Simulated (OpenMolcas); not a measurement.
# Au²⁺ among point charges: CASSCF and CASPT2 levels and susceptibility

Aim: the splitting of the states of Au²⁺ in the field of 4 point charges, its lowest levels with spin-orbit coupling and its magnetic susceptibility.

Program: OpenMolcas 26.06. Level of theory: state-averaged CASSCF and CASPT2, spin-orbit coupling by RASSI with atomic mean-field integrals. These are calculated values, not measurements, unless marked.

### Step 1. The system

```
Species                           : Au²⁺ (gold, Z = 79, 77 electrons)
Basis                             : ANO-RCC-VTZP [8s7p5d3f1g], 84 functions
Scalar Hamiltonian                : DKH2, point nucleus
Inactive shells                   : 1s 2s 2p 3s 3p 3d 4s 4p 4d 4f 5s 5p
Active space                      : 9 electrons in 5 orbitals (5d)
Some configurations of this space : 5d9
Orbitals                          : optimised for each spin and parity, averaged over all roots
```

Outer shells as boxes (Hund's rule):

5d9
```
5d [↑↓][↑↓][↑↓][↑↓][↑ ]
```

The ion sits among 4 point charges of -1.5 e arranged as a tetrahedron (Td), 1.82 Å from the ion.

Each step is its own input file, run in one work folder so that later steps find the files of earlier ones. Labels, J, g values, rates, χT and fits are worked out afterwards by a script from the matrices that RASSI stores.

### Step 2. One- and two-electron integrals

Contents of a.inp:

```
&GATEWAY
Coord
1

Au 0.0 0.0 0.0
Basis=ANO-RCC-VTZP
Group=NoSym
NoMove
AngMom=0.0 0.0 0.0
AMFI
XField
4 Angstrom 0
1.050777 1.050777 1.050777 -1.500000
1.050777 -1.050777 -1.050777 -1.500000
-1.050777 1.050777 -1.050777 -1.500000
-1.050777 -1.050777 1.050777 -1.500000
&SEWARD
```

On the command line:

```sh
$ OMP_NUM_THREADS=1 MOLCAS_MEM=1689 MOLCAS_PROJECT=a pymolcas a.inp > a.log
```

Log:

```text
Basis set label: AU.ANO-RCC...8S7P5D3F1G.

      Electronic valence basis set:
      ------------------
      Associated Effective Charge  79.000000 au
      Associated Actual Charge     79.000000 au
      Nuclear Model: Point charge

      Shell  nPrim  nBasis  Cartesian Spherical Contaminant
         s      24       8        X
         p      21       7        X
         d      15       5                 X
         f      11       3                 X
         g       4       1                 X
                  Relativistic Douglas-Kroll-Hess integrals:
                    - DKH order of Hamiltonian: 2
                    - DKH order of Properties : 0
                  Atomic mean-field integrals
```

### Step 3. Reference wave functions, doublets, 5 roots

Contents of a.inp:

```
&RASSCF
FileOrb=start.orb
Symmetry=1
Spin=2
nActEl=9 0 0
Inactive=34
Ras2=5
CIRoot=5 5 1
SDav=5
CIMx=300
Iter=120 100
PrWF=0.3
OrbListing=Nothing
MaxOrb=0
>>> COPY $Project.JobIph JOB001
```

start.orb holds the contracted functions of the basis, ordered by shell, or the orbitals of the step before.

Log, shortened:

```text
[...]
      Number of active orbitals                  5
[...]
      Spin quantum number                      0.5
[...]
      Active orbitals                            5
[...]
      Number of CSFs                             5
      Number of root(s) required                 5
[...]
      Convergence after 11 iterations
[...]
      Natural orbitals and occupation numbers for root  1
      sym 1:   1.000000   2.000000   2.000000   2.000000   2.000000
      Natural orbitals and occupation numbers for root  2
      sym 1:   1.000000   2.000000   2.000000   2.000000   2.000000
      Natural orbitals and occupation numbers for root  3
      sym 1:   2.000000   1.000000   2.000000   2.000000   2.000000
::    RASSCF root number  1 Total energy: -18996.21854489
::    RASSCF root number  2 Total energy: -18996.21854489
::    RASSCF root number  3 Total energy: -18996.21854489
::    RASSCF root number  4 Total energy: -18996.20225980
::    RASSCF root number  5 Total energy: -18996.20225980
```

### Step 4. RASSI: spin-orbit coupling between the states

Contents of a.inp:

```
&RASSI
NrOfJobIphs=1 5
1 2 3 4 5
IphNames
JOB001
EJob
SpinOrbit
DIPRint=1.0
SOCoupling=1000.0
Subsets=2
Property=9
'ANGMOM' 1 'ANGMOM' 2 'ANGMOM' 3 'MLTPL  1' 1 'MLTPL  1' 2 'MLTPL  1' 3
'AMFI' 1 'AMFI' 2 'AMFI' 3
SOProperty=3
'ANGMOM' 1 'ANGMOM' 2 'ANGMOM' 3
```

On the command line:

```sh
$ OMP_NUM_THREADS=1 MOLCAS_MEM=1689 MOLCAS_PROJECT=a pymolcas a.inp > a.log
```

Log, shortened:

```text
SPIN-FREE ENERGIES:
  (Shifted by EMIN (a.u.) =     -18996.2185448928)
 SF State       Relative EMIN(au)   Rel lowest level(eV)    D:o, cm**(-1)      L_eff
     1             0.0000000000        0.0000000000              0.0000         2.0
     2             0.0000000000        0.0000000000              0.0000         2.0
     3             0.0000000000        0.0000000000              0.0000         2.0
     4             0.0162850955        0.4431400233           3574.1653         2.0
     5             0.0162850955        0.4431400233           3574.1653         2.0
     Dipole printing threshold changed to   1.00000000E+00
[...]
Eigenvalues of complex Hamiltonian:
   -----------------------------------
  (Shifted by EMIN (a.u.) =     -18996.2185448928)
 SO State       Relative EMIN(au)   Rel lowest level(eV)    D:o, cm**(-1)     J-value
     1            -0.0227608071        0.0000000000              0.0000         1.9
     2            -0.0227608071        0.0000000000              0.0000         1.9
     3            -0.0149327998        0.2130109302           1718.0490         1.9
     4            -0.0149327998        0.2130109300           1718.0490         1.9
     5            -0.0149327998        0.2130109302           1718.0490         1.9
     6            -0.0149327998        0.2130109300           1718.0490         1.9
     7             0.0425982989        1.7785118778          14344.6657         1.2
     8             0.0425982989        1.7785118779          14344.6657         1.2
     9             0.0425982989        1.7785118778          14344.6657         1.1
    10             0.0425982989        1.7785118779          14344.6657         1.2
Weights of the five most important spin-orbit-free states for each spin-orbit state.
[...]
```

These steps took 4.3 s in all on 1 thread of Arm Neoverse V1, shared host.

States without spin-orbit coupling:

| state | degeneracy | E (cm-1) | free-ion L (%) |
| --- | --- | --- | --- |
| 2T2 | 3 | 0 | D (100) |
| 2E | 2 | 3574 | D (100) |

With spin-orbit coupling:

```json
{"E (cm-1)": "0.0", "Degeneracy": "2", "Label": "Γ7", "2S+1": "2", "g": "1.96 1.96 1.96"}
{"E (cm-1)": "1718", "Degeneracy": "4", "Label": "Γ8", "2S+1": "2", "g": ""}
{"E (cm-1)": "14345", "Degeneracy": "4", "Label": "Γ8", "2S+1": "2", "g": ""}
```

Principal g values are given for doublets only; a zero marks a field direction without first-order Zeeman splitting.

Powder χT (cm³ K/mol): 0.36 at 2 K, 0.37 at 5 K, 0.37 at 10 K, 0.38 at 20 K, 0.41 at 50 K, 0.46 at 100 K, 0.51 at 150 K, 0.56 at 200 K, 0.61 at 250 K, 0.66 at 300 K.

A ligand-field fit to the states below 45000 cm-1 gives 10Dq = -3574 cm-1, the gap between the two states.

Orbitals of the lowest block (energies include the constant potential of the surroundings):

| shell | space | energy (hartree) | mean occupation | ⟨r²⟩ (bohr²) |
| --- | --- | --- | --- | --- |
| 1s | inactive | -2975.0848 | 2.000 | 0.000362 |
| 2s | inactive | -530.1986 | 2.000 | 0.00591 |
| 2p | inactive | -460.7127 | 6.000 | 0.00497 |
| 3s | inactive | -126.9971 | 2.000 | 0.0385 |
| 3p | inactive | -106.3670 | 6.000 | 0.0394 |
| 3d | inactive | -83.1535 | 10.000 | 0.0330 |
| 4s | inactive | -28.2175 | 2.000 | 0.187 |
| 4p | inactive | -21.2945 | 6.000 | 0.212 |
| 4d | inactive | -12.5803 | 10.000 | 0.242 |
| 4f | inactive | -2.9196 | 14.000 | 0.296 |
| 5s | inactive | -3.7897 | 2.000 | 0.995 |
| 5p | inactive | -1.8484 | 6.000 | 1.30 |
| 5d | RAS2 |  | 9.000 | 2.75 |

### Step 5. CASPT2: IPEA 0.25, imaginary shift 0.1 (closed shells correlated: 4f 5s 5p)

Contents of a.inp:

```
>>> COPY JOB001 $Project.JobIph
&CASPT2
Multistate=5 1 2 3 4 5
NoMult
Frozen=23
IPEA=0.25
Imaginary=0.1
MaxIter=60
WThr=0.0 0.3 0.05
PrWF=0.5
NoMix
```

Log:

```text
Orbital specifications:
      -----------------------

      Symmetry species                           1
                                                 a
      Frozen orbitals                           23
      Inactive orbitals                         11
      Active orbitals                            5
      Secondary orbitals                        45
      Deleted orbitals                           0
      Number of basis functions                 84
Type of calculation                        SS-CASPT2
      Fock operator                              state-specific
      IPEA shift                                 0.25
      Real shift                                 0.00
      Imaginary shift                            0.10
      The input orbitals will be transformed to quasi-canonical
Reference energy:      -18996.2185448928
      E2 (Non-variational):      -0.6225089224
      Shift correction:          -0.0002600471
      E2 (Variational):          -0.6227689695
      Total energy:          -18996.8413138623
      Residual norm:              0.0000000518
      Reference weight:           0.90756
      Contributions to the CASPT2 correlation energy
      Active & Virtual Only:         -0.2514139864
      One Inactive Excited:          -0.2132447198
      Two Inactive Excited:          -0.1578502161
Reference energy:      -18996.2185448928
      E2 (Non-variational):      -0.6225532646
      Shift correction:          -0.0002667616
      E2 (Variational):          -0.6228200263
      Total energy:          -18996.8413649190
      Residual norm:              0.0000000478
      Reference weight:           0.90742
      Contributions to the CASPT2 correlation energy
      Active & Virtual Only:         -0.2514706561
      One Inactive Excited:          -0.2132442689
      Two Inactive Excited:          -0.1578383397
::    CASPT2 Root  1     Total energy: -18996.84131386
::    CASPT2 Root  2     Total energy: -18996.84136492
::    CASPT2 Root  3     Total energy: -18996.84146062
::    CASPT2 Root  4     Total energy: -18996.82389366
::    CASPT2 Root  5     Total energy: -18996.82415279
```

This run took 4 s in all on 1 thread of Arm Neoverse V1, shared host.

SS-CASPT2: lowest energy less the reference's lowest, -0.6228 hartree; reference weights 0.907 to 0.908.

Spin-free states, with their symmetry labels:

| state | degeneracy | E (cm-1) | free-ion L (%) |
| --- | --- | --- | --- |
| 2T2 | 3 | 0 | D (100) |
| 2E | 2 | 3809 | D (100) |

With spin-orbit coupling:

```
E (cm-1)  Degeneracy  Label  2S+1               g
       0           2     Γ7     2  1.96 1.96 1.96
    1820           4     Γ8     2                
   14470           4     Γ8     2
```

Powder χT (cm³ K/mol): 0.36 at 2 K, 0.37 at 5 K, 0.37 at 10 K, 0.38 at 20 K, 0.41 at 50 K, 0.45 at 100 K, 0.50 at 150 K, 0.55 at 200 K, 0.59 at 250 K, 0.64 at 300 K.

A ligand-field fit to the states below 45000 cm-1 gives 10Dq = -3809 cm-1, the gap between the two states.

### Step 6. The methods side by side

A. CASSCF
B. SS-CASPT2, IPEA 0.25, imaginary shift 0.1 (closed shells correlated: 4f 5s 5p)

| method | ground state | first state of that spin (cm-1) | first gap with spin-orbit (cm-1) | χT at 300 K |
| --- | --- | --- | --- | --- |
| A | 2T2 | 2E 3574 | 1718.0 | 0.66 |
| B | 2T2 | 2E 3809 | 1824.5 | 0.64 |

### Step 7. Results

| quantity | value |
| --- | --- |
| method | SS-CASPT2, IPEA 0.25, imaginary shift 0.1 (closed shells correlated: 4f 5s 5p) |
| spin-free ground state | 2T2, 3-fold in its orbital part |
| first state of the same spin within the active space | 2E at 3810 cm⁻¹ |
| lowest level | 2-fold Γ7, g = 1.96, 1.96, 1.96 |
| next level | 1824.5 cm⁻¹ |
| χT at 300 K | 0.64 cm³ K/mol |
| effective moment at 300 K | 2.26 μB |

Cost by method:

| method | time of its own steps | time with the reference |
| --- | --- | --- |
| A. CASSCF | 4.3 s | 4.3 s |
| B. SS-CASPT2, IPEA 0.25, imaginary shift 0.1, +4f 5s 5p | 4 s | 8.3 s |

Times are of one thread on a shared host.

**Reading.** The spin-free ground state (2T2) comes to 100 % from free-ion D terms and keeps the highest spin of the shell. χT at 300 K is 0.64, against 0.38 cm³ K/mol for the spin alone, so orbital moment adds to it. A ligand-field fit to the states below 45000 cm-1 gives 10Dq = -3809 cm-1, the gap between the two states. CASPT2 does not keep the components of a term degenerate, and the means are used. The field of point charges can differ much from that of real complexes. Point charges carry no covalency, so the field is a model and not that of real ligands.
